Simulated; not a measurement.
# Se (R-3m): relaxations under a series of pressures from a Python script

A script is to give relaxations under a series of pressures; the system is Se (R-3m).

Computed with the Python package of the program. Level of theory: DFT r2SCAN+D4, plane waves, PAW.

## (1) The system

Symmetry: R-3m, No. 166, trigonal system. The conventional cell has a = 3.850 Å, b = 3.850 Å, c = 2.645 Å, α = 90.00°, β = 90.00°, γ = 120.00°. Around Se (site symmetry -3m) lie 8 Se at 2.39 to 2.65 Å.

No structure file is read: the coordinates are typed or built in the script.

## (2) The script

Contents of compress_se.py:

```python
import warnings

import dft as az
import numpy as np

def edges_and_angles(cell):
    cell = np.asarray(cell)
    a, b, c = np.linalg.norm(cell, axis=1)
    cosines = cell[1] @ cell[2] / (b * c), cell[0] @ cell[2] / (a * c), cell[0] @ cell[1] / (a * b)
    return (a, b, c, *np.degrees(np.arccos(cosines)))


def main() -> None:
    warnings.simplefilter("ignore", az.DeckWarning)

    structure = (
        az.Lattice.of([1.925, 1.111399, 0.881667], [-1.925, 1.111399, 0.881667], [0.0, -2.222799, 0.881667])
        .atom("Se", [0.0, 0.0, 0.0])
    )

    job = (
        structure.calculation()
        .functional("r2scan", dispersion="D4")
        .kpoints(length=25)
        .occupations("cold", width=0.05)
    )

    rows = []
    for pressure in [0, 5, 10, 20]:
        res = job.relax(cell=True, pressure=pressure, force_tolerance=0.03).run(threads=1, pin="off")
        cell = res.lattice.cell_ang
        n_atoms = len(res.lattice.sites)
        volume = abs(np.linalg.det(cell)) / n_atoms
        enthalpy = res.report["free_energy_ev"] / n_atoms + pressure * volume / 160.21766
        rows.append((pressure, volume, enthalpy, *edges_and_angles(cell)))
        print(f"{pressure} GPa done: {volume:.4f} A^3/atom")

    print(" P (GPa)  V (A^3/atom)  H (eV/atom)     a       b       c")
    for row in rows:
        print("{:8.1f} {:12.4f} {:14.5f} {:7.4f} {:7.4f} {:7.4f}".format(*row[:6]))
    p, v = np.array([row[0] for row in rows], float), np.array([row[1] for row in rows])
    print("mean bulk modulus between rows (GPa):", np.round(-np.diff(p) / np.diff(np.log(v)), 1))


if __name__ == "__main__":
    main()
```

## (3) The run

Command:

```console
python compress_se.py
```

Log:

```text
0 GPa done: 22.0394 A^3/atom
5 GPa done: 20.8342 A^3/atom
10 GPa done: 19.4562 A^3/atom
20 GPa done: 17.5688 A^3/atom
 P (GPa)  V (A^3/atom)  H (eV/atom)     a       b       c
     0.0      22.0394    -5478.02142  2.8038  2.8038  2.8038
     5.0      20.8342    -5477.35335  2.7529  2.7529  2.7529
    10.0      19.4562    -5476.71648  2.7163  2.7163  2.7163
    20.0      17.5688    -5475.56582  2.6626  2.6626  2.6626
mean bulk modulus between rows (GPa): [88.9 73.1 98. ]
```

Wall time 6.2 min (1 thread of Arm Neoverse V1, shared host); peak memory 0.39 GiB.

## (4) The engine's runs

From the records of these 4 runs:

| run | pressure asked (GPa) | energy from run 1 (meV/atom) | final volume (Å³/atom) | pressure (GPa) | SCF cycles in all | CPU time (s) |
| --- | --- | --- | --- | --- | --- | --- |
| 1 | 0 | 0.00 | 22.04 | 0.01 | 135 | 130 |
| 2 | 5 | 17.88 | 20.83 | 5.01 | 119 | 110 |
| 3 | 10 | 90.58 | 19.46 | 10.02 | 96 | 79 |
| 4 | 20 | 262.49 | 17.57 | 20.01 | 68 | 55 |

Energies are free energies F = E - TS of the smeared occupations. 

## (5) How the relaxation of run 1 went

Step by step:

```csv
step,energy from step 1 (eV/cell),largest force component (eV/Å),pressure (GPa),volume (Å³)
1,0.0000,0.0000,158.01,11.32
2,-1.2340,0.0000,93.09,12.93
3,-1.9600,0.0000,53.47,14.54
4,-2.3517,0.0000,30.93,16.01
5,-2.5822,0.0000,17.04,17.39
6,-2.7080,0.0000,9.98,18.33
7,-2.7884,0.0000,5.11,19.16
8,-2.8417,0.0000,4.47,19.39
9,-2.8754,0.0000,2.26,19.84
10,-2.8840,0.0000,0.34,20.23
11,-2.8842,0.0000,0.02,20.30
12,-2.8842,0.0000,0.00,20.30
13,-2.9247,0.0000,2.52,20.30
14,-2.9475,0.0000,1.33,20.80
15,-2.9651,0.0000,0.87,21.14
16,-2.9780,0.0000,0.51,21.41
17,-2.9879,0.0000,0.01,21.73
18,-2.9982,0.0000,0.14,21.81
19,-3.0031,0.0000,0.08,21.92
20,-3.0071,0.0000,0.14,21.97
21,-3.0071,0.0000,-0.04,22.03
22,-3.0077,0.0000,0.00,22.03
23,-3.0077,0.0000,0.02,22.03
24,-3.0077,0.0000,-0.02,22.04
25,-3.0078,0.0000,-0.02,22.04
26,-3.0075,0.0000,-0.03,22.05
27,-3.0078,0.0000,0.01,22.04
28,-3.0078,0.0000,0.01,22.04
```

Step 1 is the start. Steps 13, 22, 28 each repeat the geometry before them on a plane-wave basis chosen anew, so the energy can jump there without any move. Step 26 was tried and not accepted.

Lengths and angles in the start's conventional setting:

«Before» is this run's own start.

|  | before | after | change |
| --- | --- | --- | --- |
| a (Å) | 3.850 | 3.981 | +3.4 % |
| b (Å) | 3.850 | 3.981 | +3.4 % |
| c (Å) | 2.645 | 4.817 | +82.1 % |
| volume (Å³/atom) | 11.32 | 22.04 | +94.7 % |
| shortest distance (Å) | 2.391 | 2.804 | +17.3 % |
| space group (0.01 Å) | R-3m | R-3m | same |

Forces and stress were held to the start's 12 operations: a distortion of lower symmetry was not tested.

## (6) How the relaxation of run 4 went

The steps of the relaxation:

```
step  E - E(step 1) (eV/cell)  largest force component (eV/Å)  pressure (GPa)  volume (Å³)
   1                   0.0000                          0.0000          158.01        11.32
   2                  -1.2231                          0.0000           93.75        12.91
   3                  -1.9247                          0.0000           55.70        14.43
   4                  -2.2904                          0.0000           36.14        15.66
   5                  -2.4998                          0.0000           26.28        16.51
   6                  -2.6016                          0.0000           23.70        16.85
   7                  -2.6773                          0.0000           21.43        17.18
   8                  -2.7175                          0.0000           20.60        17.41
   9                  -2.7202                          0.0000           20.20        17.43
  10                  -2.7222                          0.0000           20.05        17.45
  11                  -2.7229                          0.0000           20.00        17.45
  12                  -2.7300                          0.0000           20.60        17.45
  13                  -2.7426                          0.0000           20.12        17.55
  14                  -2.7453                          0.0000           20.01        17.57
  15                  -2.7453                          0.0000           20.01        17.57
```

Step 1 is the start. Steps 12, 15 each repeat the geometry before them on a plane-wave basis chosen anew, so the energy can jump there without any move.

Lengths and angles in the start's conventional setting:

«Before» is this run's own start.

|  | before | after | change |
| --- | --- | --- | --- |
| a (Å) | 3.850 | 4.122 | +7.1 % |
| b (Å) | 3.850 | 4.122 | +7.1 % |
| c (Å) | 2.645 | 3.581 | +35.4 % |
| volume (Å³/atom) | 11.32 | 17.57 | +55.2 % |
| shortest distance (Å) | 2.391 | 2.663 | +11.3 % |
| space group (0.01 Å) | R-3m | R-3m | same |

Forces and stress were held to the start's 12 operations: a distortion of lower symmetry was not tested.

Under a set pressure the enthalpy E + pV is minimised, so E itself may rise.

## (7) Summary of results

| quantity | value |
| --- | --- |
| bulk modulus between neighbouring pressures | 73.1 to 98 GPa |
| runs compared | 4 |
| range of energy | 262.49 meV/atom |

What this shows: The volume falls from 22.04 Å³ an atom at 0 GPa to 17.57 at 20 GPa, by 20.3 %. Between 0 and 5 GPa, -V dP/dV is about 89 GPa, a mean over that step. In run 1, the volume grew by 94.7 % over 23 moves, and the space group stayed R-3m. In run 4, the volume grew by 55.2 % over 12 moves under the 20 GPa asked, and the space group stayed R-3m. What to keep in mind:
- At a fixed pressure a relaxation lowers the enthalpy F + PV, while F alone can rise.
- For a metal this k-point mesh is coarse: on a finer one energies can move by several to tens of meV an atom and pressures by half a GPa or more, differences at one mesh by less.
- A cell that swells this much on relaxing started as a compressed, perhaps high-pressure structure.
- This isn't the structure that Se takes at ambient conditions.
- Symmetry can't fall along the series, so a phase of lower symmetry is not reached.
